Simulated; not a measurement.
# ZrCoF6: one candidate structure, part 2 of 2

Aim: relax ZrCoF6 from this start, structure reported for this formula (Fm-3m, No. 225), and see where it ends.

DFT PBE, scalar-relativistic, plane waves, PAW. Earlier steps stand in the parts before.

### Step 4. Relaxing cell and atoms

The input, input.yaml:

```yaml
crystal:
  lattice:
    - [0.0, 4.0644805185, 4.0644805185]
    - [4.0644805185, 0.0, 4.0644805185]
    - [4.0644805185, 4.0644805185, 0.0]
  atoms:
    - { symbol: Zr, position: [0.5, 0.5, 0.5] }
    - { symbol: Co, position: [0.0, 0.0, 0.0], spin: 2.85 }
    - { symbol: F, position: [0.7490228495, 0.2509771505, 0.2509771505] }
    - { symbol: F, position: [0.2509771505, 0.7490228495, 0.2509771505] }
    - { symbol: F, position: [0.2509771505, 0.7490228495, 0.7490228495] }
    - { symbol: F, position: [0.7490228495, 0.2509771505, 0.7490228495] }
    - { symbol: F, position: [0.2509771505, 0.2509771505, 0.7490228495] }
    - { symbol: F, position: [0.7490228495, 0.7490228495, 0.2509771505] }
basis:
  ecutwfc: 420
kpoints:
  mp_grid: { grid: [8, 8, 8] }
hamiltonian:
  xc: pbe
scf:
  occupations: { method: gaussian, width: 0.1 }
output:
  forces: true
  stress: true
  eigenvalues: true
  populations: true
magnetization:
  spin_polarized: true
relax:
  adjacent_minimum: "off"
  f_tol: 0.01
  max_steps: 80
  cell: { stress_tol: 0.05 }
```

On the command line:

```console
dft run input.yaml --threads 1 --pin off --max-ram 2560MiB --backend cpu --events-out ev --progress --plain --runs-dir out
```

What it wrote:

```text
Warning: RAYON_NUM_THREADS=1 ignored (pool sized by the plan → 1); use --threads N
Engine: dft, aarch64-unknown-linux-gnu
Pseudopotentials: kind: paw
Pseudopotential: Zr, paw, valence charge 12, recommended cutoff 420 eV (normal), Zr.paw
Pseudopotential: Co, paw, valence charge 17, recommended cutoff 420 eV (normal), Co.paw
Pseudopotential: F, paw, valence charge 7, recommended cutoff 420 eV (normal), F.paw
Functional definition: PBE
  parameter kappa = 0.804
  parameter beta = 0.06672455060314922
  exchange = pbe_x(kappa = kappa, mu = beta*pi^2/3)
  correlation = pbe_c(beta = beta)
Crystal: 8 atoms, lattice volume = 134.290 Å³
Basis set: ecut = 420 eV, 2685 PW (Γ), exchange–correlation on 80×80×80 points (8 copies of the dense FFT grid, shifted against one another)
Bands: 45, of which v1, the nominal top of the filled ones, is band 36 counted from 1 (35 counted from 0)
Symmetry: 48 space group operations
Space group: Fm-3m (ITA 225), of the structure as read, at distance tolerance 5.1e-5 Å
Magnetic group: BNS 225.116 (UNI 1618), of the structure as read, at distance tolerance 5.1e-5 Å
k-points: 29 of 512
Non-local potential: Zr, projectors of the file, l = 0: 3, l = 1: 2, l = 2: 2, l = 3: 2
Non-local potential: Co, projectors of the file, l = 0: 3, l = 1: 2, l = 2: 3, l = 3: 1
Non-local potential: F, projectors of the file, l = 0: 2, l = 1: 2, l = 2: 1
PAW form: soft (Blöchl's): semilocal exchange-correlation on the pseudo side does not see the compensation charge
PAW one-centre angular grid: Zr, 590 points (default); XC on 64 Gauss nodes
PAW one-centre angular grid: Co, 590 points (default); XC on 64 Gauss nodes
PAW one-centre angular grid: F, 110 points (default); XC on 64 Gauss nodes
Initial density: superposition of atomic densities (chi_scale 0.1, normalization cell, long waves kept (reshape's long-wave potential 0.01 eV rms))
Starting moments: Σ|m| = 2.85 μB on 1 of 8 sites
Initial wavefunctions: pseudopotential atomic-orbital guess
Functional: x = pbe(κ = 0.804, μ = 0.2195149727645171), c = pbe(β = 0.06672455060314922)
SCF iter   1: F=—  HF=-14173.436532 eV  |F-HF|=—  |Δ(HF+E_count)|=         —  Δρ=1.51e-1 (↑8.64e-2 ↓1.51e-1)  dr2=5.97e1  dr2_m=1.50e0  M=2.808 μB ∫|m|=2.809 μB  β_m=0.30  ethr=3.10e-3  ⟨swp⟩=6.8  Hψ=10645  notcnv=0
Mixer restart at iter 1: flushing history
preconditioner: auto → none  [metal: Δε(μ)=0.013 eV  Ē_g=14.431 eV  σ=0.100 eV  W_gap=0.07  n_scr=26 (ndim 8)  ℏωp=25.0 eV  f_vac=0.250  D(μ)=10.67/eV (n_scr^D=136)  sad-step TF]
SCF iter   2: F=—  HF=-14168.824244 eV  |F-HF|=—  |Δ(HF+E_count)|=    4.61e0  Δρ=3.28e-2 (↑3.28e-2 ↓2.89e-2)  dr2=5.89e0  dr2_m=1.56e-1  M=3.000 μB ∫|m|=3.009 μB  β_m=0.33  ethr=3.10e-3  ⟨swp⟩=3.3  Hψ=6488  notcnv=0  defer=191
SCF iter   3: F=—  HF=-14167.361118 eV  |F-HF|=—  |Δ(HF+E_count)|=    1.46e0  Δρ=2.21e-2 (↑1.48e-2 ↓2.21e-2)  dr2=7.52e-1  dr2_m=1.56e-1  M=3.000 μB ∫|m|=3.023 μB  β_m=0.52  ethr=3.10e-3  ⟨swp⟩=3.2  Hψ=4824  notcnv=0  defer=217
SCF iter   4: F=—  HF=-14167.257062 eV  |F-HF|=—  |Δ(HF+E_count)|=   1.04e-1  Δρ=1.66e-2 (↑5.49e-3 ↓1.66e-2)  dr2=3.15e-1  dr2_m=6.32e-2  M=3.000 μB ∫|m|=3.034 μB  β_m=0.63  ethr=1.06e-3  ⟨swp⟩=3.1  Hψ=5757  notcnv=0  defer=220
SCF iter   5: F=—  HF=-14167.335243 eV  |F-HF|=—  |Δ(HF+E_count)|=   7.82e-2  Δρ=1.10e-2 (↑4.21e-3 ↓1.10e-2)  dr2=2.09e-1  dr2_m=2.02e-2  M=3.000 μB ∫|m|=3.041 μB  β_m=0.57  ethr=4.44e-4  ⟨swp⟩=2.0  Hψ=4526  notcnv=0  defer=220
SCF iter   6: F=—  HF=-14167.307686 eV  |F-HF|=—  |Δ(HF+E_count)|=         —  Δρ=2.59e-3 (↑2.59e-3 ↓1.82e-3)  dr2=1.01e-2  dr2_m=3.97e-3  M=3.000 μB ∫|m|=3.034 μB  β_m=0.57  ethr=2.94e-4  ⟨swp⟩=2.1  Hψ=5002  notcnv=0  defer=220
Mixer restart at iter 6: flushing history
SCF iter   7: F=—  HF=-14167.307134 eV  |F-HF|=—  |Δ(HF+E_count)|=   5.52e-4  Δρ=1.58e-3 (↑1.51e-3 ↓1.58e-3)  dr2=8.13e-3  dr2_m=8.42e-4  M=3.000 μB ∫|m|=3.036 μB  β_m=0.51  ethr=1.42e-5  ⟨swp⟩=2.0  Hψ=4785  notcnv=0  defer=219
SCF iter   8: F=—  HF=-14167.305197 eV  |F-HF|=—  |Δ(HF+E_count)|=   1.94e-3  Δρ=9.06e-4 (↑9.06e-4 ↓4.67e-4)  dr2=8.07e-4  dr2_m=3.97e-4  M=3.000 μB ∫|m|=3.034 μB  β_m=0.56  ethr=1.14e-5  ⟨swp⟩=2.1  Hψ=3906  notcnv=0  defer=219
SCF iter   9: F=—  HF=-14167.305122 eV  |F-HF|=—  |Δ(HF+E_count)|=   7.51e-5  Δρ=3.13e-4 (↑1.49e-4 ↓3.13e-4)  dr2=1.28e-4  dr2_m=4.07e-5  M=3.000 μB ∫|m|=3.035 μB  β_m=0.50  ethr=1.14e-6  ⟨swp⟩=2.0  Hψ=4698  notcnv=0  defer=219
SCF iter  10: F=—  HF=-14167.305093 eV  |F-HF|=—  |Δ(HF+E_count)|=   2.93e-5  Δρ=1.03e-4 (↑1.03e-4 ↓4.24e-5)  dr2=1.84e-5  dr2_m=1.65e-6  M=3.000 μB ∫|m|=3.035 μB  β_m=0.48  ethr=1.80e-7  ⟨swp⟩=2.0  Hψ=4667  notcnv=0  defer=219
SCF iter  11: F=—  HF=-14167.304888 eV  |F-HF|=—  |Δ(HF+E_count)|=   2.05e-4  Δρ=2.17e-5 (↑2.17e-5 ↓9.89e-6)  dr2=7.31e-7  dr2_m=8.63e-8  M=3.000 μB ∫|m|=3.035 μB  β_m=0.52  ethr=2.59e-8  ⟨swp⟩=2.0  Hψ=3719  notcnv=0  defer=219
SCF iter  12: F=—  HF=-14167.304888 eV  |F-HF|=—  |Δ(HF+E_count)|=   1.44e-7  Δρ=3.62e-6 (↑3.62e-6 ↓3.21e-6)  dr2=7.12e-9  dr2_m=7.97e-9  M=3.000 μB ∫|m|=3.035 μB  β_m=0.73  ethr=1.03e-9  ⟨swp⟩=2.0  Hψ=4698  notcnv=0  defer=219
SCF iter  13: F=-14167.304888 eV  HF=-14167.304888 eV  |F-HF|=6.40e-10  |Δ(HF+E_count)|=   1.07e-8  Δρ=7.53e-7 (↑6.86e-7 ↓7.53e-7)  dr2=1.14e-9  dr2_m=2.35e-10  M=3.000 μB ∫|m|=3.035 μB  ethr=1.00e-11  ⟨swp⟩=10.0  Hψ=10968  notcnv=0
SCF 1 converged in 13 iterations: F = -14167.304888 eV  dr2 = 1.14e-9
relax step   1: F+E_penalty+E_count = -14167.30488781 eV  Δ(F+E_penalty+E_count) = +0.000e0 eV  max|allowed force component| = 2.129e-3 eV/Å  Δτ_max = 0.0000 Å  P = +0.076 GPa  Ω = 134.290 Å³  (13 SCF iters, dr2 threshold 1.00e-7 eV, accepted)
Crystal: 8 atoms, lattice volume = 134.368 Å³
Initial density: handed on by an earlier stage of this run
Starting moments: Σ|m| = 2.85 μB on 1 of 8 sites; this step starts from the density that it was given
Initial wavefunctions: those handed on with the density
iter 1 solved again at ethr=1.33e-8 eV; its pass at ethr=3.10e-3 eV (dr2=9.42e-6 eV) is discarded
SCF iter   1: F=—  HF=-14167.304637 eV  |F-HF|=—  |Δ(HF+E_count)|=         —  Δρ=3.87e-5 (↑3.87e-5 ↓2.79e-5)  dr2=8.06e-6  dr2_m=1.82e-7  M=3.000 μB ∫|m|=3.035 μB  β_m=0.65  ethr=1.33e-8  ⟨swp⟩=2.0  Hψ=10701  notcnv=0
preconditioner: auto → none  [metal: Δε(μ)=0.002 eV  Ē_g=15.492 eV  σ=0.100 eV  W_gap=0.01  n_scr=26 (ndim 8)  ℏωp=25.0 eV  f_vac=0.321  D(μ)=12.60/eV (n_scr^D=168)]
SCF iter   2: F=—  HF=-14167.304637 eV  |F-HF|=—  |Δ(HF+E_count)|=   1.71e-7  Δρ=3.20e-5 (↑3.20e-5 ↓2.82e-5)  dr2=3.32e-6  dr2_m=1.58e-8  M=3.000 μB ∫|m|=3.035 μB  β_m=0.38  ethr=1.14e-8  ⟨swp⟩=2.0  Hψ=4698  notcnv=0
SCF iter   3: F=—  HF=-14167.304636 eV  |F-HF|=—  |Δ(HF+E_count)|=   1.40e-6  Δρ=8.38e-6 (↑6.50e-6 ↓8.38e-6)  dr2=2.35e-7  dr2_m=9.28e-9  M=3.000 μB ∫|m|=3.035 μB  β_m=0.43  ethr=4.67e-9  ⟨swp⟩=2.0  Hψ=4698  notcnv=0
SCF iter   4: F=—  HF=-14167.304636 eV  |F-HF|=—  |Δ(HF+E_count)|=   1.40e-7  Δρ=3.40e-6 (↑3.40e-6 ↓2.86e-6)  dr2=2.53e-8  dr2_m=2.93e-9  M=3.000 μB ∫|m|=3.035 μB  β_m=0.49  ethr=3.32e-10  ⟨swp⟩=2.0  Hψ=3877  notcnv=0
SCF iter   5: F=—  HF=-14167.304636 eV  |F-HF|=—  |Δ(HF+E_count)|=   5.67e-8  Δρ=1.95e-6 (↑1.95e-6 ↓1.29e-6)  dr2=2.08e-9  dr2_m=1.97e-9  M=3.000 μB ∫|m|=3.035 μB  β_m=0.57  ethr=3.56e-11  ⟨swp⟩=2.0  Hψ=4307  notcnv=0
SCF iter   6: F=-14167.304636 eV  HF=-14167.304636 eV  |F-HF|=8.24e-9  |Δ(HF+E_count)|=   1.37e-8  Δρ=2.40e-6 (↑5.38e-7 ↓2.40e-6)  dr2=8.76e-9  dr2_m=2.08e-9  M=3.000 μB ∫|m|=3.035 μB  ethr=2.93e-12  ⟨swp⟩=1.0  Hψ=7540  notcnv=0
SCF 2 converged in 6 iterations: F = -14167.304636 eV  dr2 = 8.76e-9
relax step   2: F+E_penalty+E_count = -14167.30463597 eV  Δ(F+E_penalty+E_count) = +2.518e-4 eV  max|allowed force component| = 3.655e-3 eV/Å  Δτ_max = 0.0000 Å  P = +0.014 GPa  Ω = 134.368 Å³  energy of the carried Pulay correction = -2.736e-4 eV  (6 SCF iters, dr2 threshold 1.45e-8 eV, accepted)
Initial wavefunctions: pseudopotential atomic-orbital guess (no wavefunctions were taken with the density)
iter 1 solved again at ethr=8.18e-8 eV; its pass at ethr=3.10e-3 eV (dr2=5.81e-5 eV) is discarded
SCF iter   1: F=—  HF=-14167.304933 eV  |F-HF|=—  |Δ(HF+E_count)|=         —  Δρ=3.74e-6 (↑3.07e-6 ↓3.74e-6)  dr2=1.05e-8  dr2_m=7.36e-10  M=3.000 μB ∫|m|=3.035 μB  β_m=0.65  ethr=8.18e-8  ⟨swp⟩=3.6  Hψ=17753  notcnv=0
eigensolver tolerance schedule: the retry pair's looser diagonalisation over-reported the residual by 5520.06 of it (diagonalisation noise at 0.17 of the residual, at the tolerance the schedule requests for it); recorded, not acted on — ethr = c·dr2/N_el stays at c = 1.0e-1
preconditioner: auto → none  [metal: Δε(μ)=0.002 eV  Ē_g=15.491 eV  σ=0.100 eV  W_gap=0.01  n_scr=26 (ndim 8)  ℏωp=25.0 eV  f_vac=0.321  D(μ)=12.60/eV (n_scr^D=168)]
SCF iter   2: F=—  HF=-14167.304934 eV  |F-HF|=—  |Δ(HF+E_count)|=   8.66e-7  Δρ=1.78e-6 (↑1.78e-6 ↓1.16e-6)  dr2=5.56e-9  dr2_m=2.96e-10  M=3.000 μB ∫|m|=3.035 μB  β_m=0.44  ethr=1.48e-11  ⟨swp⟩=2.5  Hψ=5371  notcnv=0
SCF iter   3: F=—  HF=-14167.304934 eV  |F-HF|=—  |Δ(HF+E_count)|=   1.51e-9  Δρ=1.07e-6 (↑7.45e-7 ↓1.07e-6)  dr2=7.33e-10  dr2_m=1.73e-10  M=3.000 μB ∫|m|=3.035 μB  β_m=0.47  ethr=7.83e-12  ⟨swp⟩=2.0  Hψ=4660  notcnv=0
SCF iter   4: F=—  HF=-14167.304934 eV  |F-HF|=—  |Δ(HF+E_count)|=  8.79e-10  Δρ=4.89e-7 (↑3.39e-7 ↓4.89e-7)  dr2=1.63e-10  dr2_m=6.79e-11  M=3.000 μB ∫|m|=3.035 μB  β_m=0.52  ethr=1.03e-12  ⟨swp⟩=2.5  Hψ=4224  notcnv=0
SCF iter   5: F=—  HF=-14167.304934 eV  |F-HF|=—  |Δ(HF+E_count)|=  3.02e-10  Δρ=1.57e-7 (↑1.11e-7 ↓1.57e-7)  dr2=1.69e-11  dr2_m=1.50e-11  M=3.000 μB ∫|m|=3.035 μB  β_m=0.59  ethr=1.00e-12  ⟨swp⟩=2.0  Hψ=2834  notcnv=0
SCF iter   6: F=-14167.304934 eV  HF=-14167.304934 eV  |F-HF|=2.36e-11  |Δ(HF+E_count)|=  4.91e-11  Δρ=1.25e-7 (↑6.09e-8 ↓1.25e-7)  dr2=2.73e-11  dr2_m=4.56e-12  M=3.000 μB ∫|m|=3.035 μB  ethr=1.00e-12  ⟨swp⟩=3.2  Hψ=7958  notcnv=0
SCF 3 converged in 6 iterations: F = -14167.304934 eV  dr2 = 2.73e-11
relax step   3: F+E_penalty+E_count = -14167.30493376 eV  Δ(F+E_penalty+E_count) = -2.978e-4 eV  max|allowed force component| = 3.637e-3 eV/Å  Δτ_max = 0.0000 Å  P = +0.018 GPa  Ω = 134.368 Å³  stress off target by 1.83e-2 GPa  SCF on the basis re-selected at this cell (its energy is not comparable with the rows above)  (6 SCF iters)
basis re-selected at this cell: Δ(F+E_penalty+E_count) = -2.978e-4 eV, ΔP = +0.004 GPa vs the last step (what re-selecting the basis moved, of the pressure what is left beyond the Pulay correction that the steps carried, after the strain that the cell walked since its last selection, with what the two solves' SCF thresholds leave and, on support functions, any second-order correction that the steps lacked; it is no measure of the basis error at this ecutwfc). This SCF's stress stands 1.83e-2 GPa from its target on what of the cell is left free (relax.cell.stress_tol is 5.00e-2 GPa) and its largest allowed force component is 3.64e-3 eV/Å (relax.f_tol is 1.00e-2 eV/Å): within both
SCF converged after 6 iterations
Magnetization: 3.0000 μB (37.0000 up, 34.0000 down)
Absolute magnetization: 3.0349 μB (∫|ρ↑−ρ↓|, with the PAW one-centre terms)
Spin contamination: 0.0078 ħ² per cell (⟨S²⟩ above its minimum at these occupations)
Per-site moments (μB) at R_I (Å): [(0.008779723795838898, 0.835203202623329), (2.5883196208558648, 0.8417192960678238), (0.03894882847242684, 0.835203202623329), (0.03894882847242677, 0.835203202623329), (0.0389488284724268, 0.8352032026233294), (0.03894882847242665, 0.8352032026233294), (0.03894882847242689, 0.835203202623329), (0.03894882847242674, 0.8352032026233294)]
Free energy (F): -14167.304934 eV
Harris-Foulkes:  -14167.304934 eV  (|F-HF|=2.36e-11)
Internal energy: -14167.241931 eV  (E = F + TS)
E sigma→0 (E₀):  -14167.273433 eV
Entropy (-TS):   -0.063002 eV (-7.875 meV/atom)
Fermi energy:    3.657124 eV
--- Per-component energies (eV) ---
  E_band       = -1036.001338
  E_kinetic    = 2007.594981
  E_local      = -10428.960501  (includes V_loc(G=0)·N_el)
  E_nonlocal   = 983.723154
  E_hartree    = 4184.799561
  E_xc         = -792.833602
  E_vxc        = -1000.501578  (∫ρ·V_xc dr)
  E_paw        = -5674.705714  (= ΣΔE_a)
  E_vpaw       = -967.469826  (= ΣTr[D̂ρ^β])
  E_aug_tail   = 0.012856  (compensation charges beyond the density's cutoff)
  E_ewald      = -4446.872666
  E_smearing   = -0.063002  (= −TS)
  E_closure    = -0.000000  (closes the sum)
  Σ components = -14167.304934   (vs F -14167.304934, Δ=0.00e0)
--- Forces (eV/Å), atoms counted from 1 ---
  atom   1  Zr     0.00000000    -0.00000000    -0.00000000
  atom   2  Co     0.00000000    -0.00000000    -0.00000000
  atom   3  F      0.00363663     0.00000000    -0.00000000
  atom   4  F     -0.00000000     0.00363663    -0.00000000
  atom   5  F     -0.00363663     0.00000000     0.00000000
  atom   6  F      0.00000000    -0.00363663     0.00000000
  atom   7  F     -0.00000000    -0.00000000     0.00363663
  atom   8  F      0.00000000    -0.00000000    -0.00363663
  max |Σ_I F_I| component: 2.17e-18 eV/Å
--- Stress (GPa, compression-positive) ---
        0.018262      -0.000000      -0.000000
       -0.000000       0.018262      -0.000000
       -0.000000      -0.000000       0.018262
  P = ⅓ Tr σ = 0.0183 GPa (0.183 kbar)
--- Band table (eV; the first three rows and the last of 58) ---
  k-point 0 ↑: bands = ["-93.1807", "-56.4620", "-56.4620", "-56.4620", "-46.3578", "-24.8789", "-24.8789", "-24.8789", "-20.3015", "-20.0490", "-20.0490", "-19.2767", "-19.2767", "-19.2767", "-3.8686", "-3.6981", "-3.6981", "-2.5236", "-2.5236", "-2.5236", "-2.1404", "-2.1404", "-2.1404", "-0.8267", "-0.8267", "-0.8267", "-0.7885", "-0.7885", "-0.7885", "-0.2380", "-0.2380", "-0.2380", "1.4076", "1.4076", "1.4076", "1.6778", "1.6778", "6.7769", "6.7769", "6.7769", "7.2398", "10.6466", "10.6466", "11.7622", "12.4178"]
  k-point 1 ↑: bands = ["-93.1806", "-56.4620", "-56.4620", "-56.4620", "-46.3578", "-24.8806", "-24.8787", "-24.8787", "-20.2770", "-20.0550", "-20.0550", "-19.3023", "-19.2705", "-19.2705", "-3.7999", "-3.6634", "-3.6634", "-2.5021", "-2.4786", "-2.4786", "-2.1841", "-2.1770", "-2.1770", "-0.9365", "-0.9070", "-0.9070", "-0.8189", "-0.8189", "-0.7690", "-0.2706", "-0.2706", "-0.2597", "1.4338", "1.4383", "1.4383", "1.7638", "1.7638", "6.7683", "6.7798", "6.7798", "7.4069", "10.5602", "10.5602", "11.7576", "12.2820"]
  k-point 2 ↑: bands = ["-93.1806", "-56.4620", "-56.4620", "-56.4620", "-46.3578", "-24.8846", "-24.8783", "-24.8783", "-20.2120", "-20.0690", "-20.0690", "-19.3700", "-19.2557", "-19.2557", "-3.6042", "-3.5679", "-3.5679", "-2.4941", "-2.3705", "-2.3705", "-2.2630", "-2.2630", "-2.2519", "-1.2166", "-1.1480", "-1.1480", "-0.8262", "-0.8262", "-0.7136", "-0.3626", "-0.3626", "-0.3198", "1.4916", "1.5064", "1.5064", "1.9592", "1.9592", "6.7458", "6.7864", "6.7864", "7.8795", "10.3637", "10.3637", "11.3149", "12.1241"]
  k-point 28 ↓: bands = ["-89.9402", "-53.2915", "-53.2915", "-53.2915", "-46.3468", "-24.8629", "-24.8622", "-24.8622", "-20.1436", "-20.0199", "-19.9724", "-19.2350", "-19.2148", "-19.2148", "-3.9488", "-3.2757", "-2.8180", "-2.1906", "-2.1906", "-2.1119", "-1.7780", "-1.7780", "-1.5765", "-1.1147", "-1.1147", "-1.0900", "-0.9578", "-0.9476", "-0.9444", "-0.9444", "-0.4121", "-0.4121", "3.6186", "3.6186", "3.6916", "5.2522", "5.3584", "6.8230", "6.8230", "6.8801", "8.9713", "10.2790", "10.6650", "10.6650", "11.5285"]
--- Relaxed structure (2 steps of the walk, 2 accepted, 1 SCFs on fresh bases) ---
  F+E_penalty+E_count = -14167.30493376 eV   max|allowed force component| = 3.637e-3 eV/Å   (the final SCF, on the basis selected at the relaxed cell)
  cell:  # Å, volume = 134.3684 Å³
    - [-2.587493610454792e-35, 4.065266663493705, 4.065266663493705]
    - [4.065266663493705, -2.3884556404198077e-35, 4.065266663493705]
    - [4.065266663493705, 4.065266663493705, -8.359594741469328e-36]
  atoms:
    - { symbol: Zr, position: [0.5, 0.5, 0.5] }
    - { symbol: Co, position: [4.1679764161688843e-22, -4.1679764161688843e-22, 4.1679764161689482e-22] }
    - { symbol: F, position: [0.7490285637157381, 0.25097143628426194, 0.2509714362842619] }
    - { symbol: F, position: [0.25097143628426194, 0.7490285637157381, 0.2509714362842619] }
    - { symbol: F, position: [0.2509714362842619, 0.7490285637157381, 0.7490285637157381] }
    - { symbol: F, position: [0.7490285637157381, 0.2509714362842619, 0.7490285637157381] }
    - { symbol: F, position: [0.25097143628426194, 0.25097143628426194, 0.7490285637157381] }
    - { symbol: F, position: [0.7490285637157381, 0.7490285637157381, 0.2509714362842619] }
--- Löwdin populations: 8 sites ---
  site symbol       q [e]    m [muB]
     0     Zr     10.1933     0.0074
     1     Co     15.6254     2.7039
     2      F      7.4934     0.0467
     3      F      7.4934     0.0467
     4      F      7.4934     0.0467
     5      F      7.4934     0.0467
     6      F      7.4934     0.0467
     7      F      7.4934     0.0467
  spilling = 0.003110 (of n_electrons = 71.000000)
```

Run time: 74 s. Hardware: 1 thread of Arm Neoverse V1, shared host; peak memory 0.59 GiB.

Step by step:

| step | energy from step 1 (eV/cell) | largest force component (eV/Å) | pressure (GPa) | volume (Å³) |
| --- | --- | --- | --- | --- |
| 1 | 0.0000 | 0.0021 | 0.08 | 134.29 |
| 2 | 0.0003 | 0.0037 | 0.01 | 134.37 |
| 3 | 0.0000 | 0.0036 | 0.02 | 134.37 |

Step 1 is the start. Step 3 repeats the geometry before it on a plane-wave basis chosen anew for that cell, so its energy need not be comparable with the rows above.

Lengths and angles in the start's conventional setting:

|  | before | after | change |
| --- | --- | --- | --- |
| a (Å) | 8.129 | 8.131 | 0.0 % |
| b (Å) | 8.129 | 8.131 | 0.0 % |
| c (Å) | 8.129 | 8.131 | 0.0 % |
| volume (Å³/atom) | 16.79 | 16.80 | +0.1 % |
| shortest distance (Å) | 2.024 | 2.025 | 0.0 % |
| space group (0.01 Å) | Fm-3m | Fm-3m | same |

Forces and stress were held to the start's 48 operations: a distortion of lower symmetry was not tested.

Site by site:

```tsv
atom	moment in the atom's sphere (μB)	Löwdin electrons
Zr1	0.01	10.19
Co2	2.59	15.63
F3	0.04	7.49
F4	0.04	7.49
F5	0.04	7.49
F6	0.04	7.49
F7	0.04	7.49
F8	0.04	7.49
```

The Löwdin counts miss 0.22 of the 71 electrons, which the atomic orbitals do not span, so they are no charges.

### Step 5. Results

This closing draws on all 2 parts. Changes of volume or cell count from the first structure of part 1.

Formation energies count from the elements, computed with the same settings in runs not shown here.

| quantity | value |
| --- | --- |
| cell (conventional) | a = 8.131 Å, b = 8.131 Å, c = 8.131 Å, α = 90.00°, β = 90.00°, γ = 90.00° |
| space group | Fm-3m (No. 225) |
| volume | 16.80 Å³/atom |
| gap on the mesh | none (metal) |
| formation energy from the elements | -2.966 eV/atom |
| largest moment | 2.59 μB |

In words: The space group stayed Fm-3m, and from the first guess the volume went from 15.93 to 16.80 Å³/atom. With -2.97 eV/atom it lies under the elements, which doesn't yet make it stable against other compounds of them. With one magnetic atom in the cell only ferromagnetic order fits, and no U was applied, so an antiferromagnetic state was not tested. Without a U such compounds often come out metallic though many are antiferromagnetic insulators.
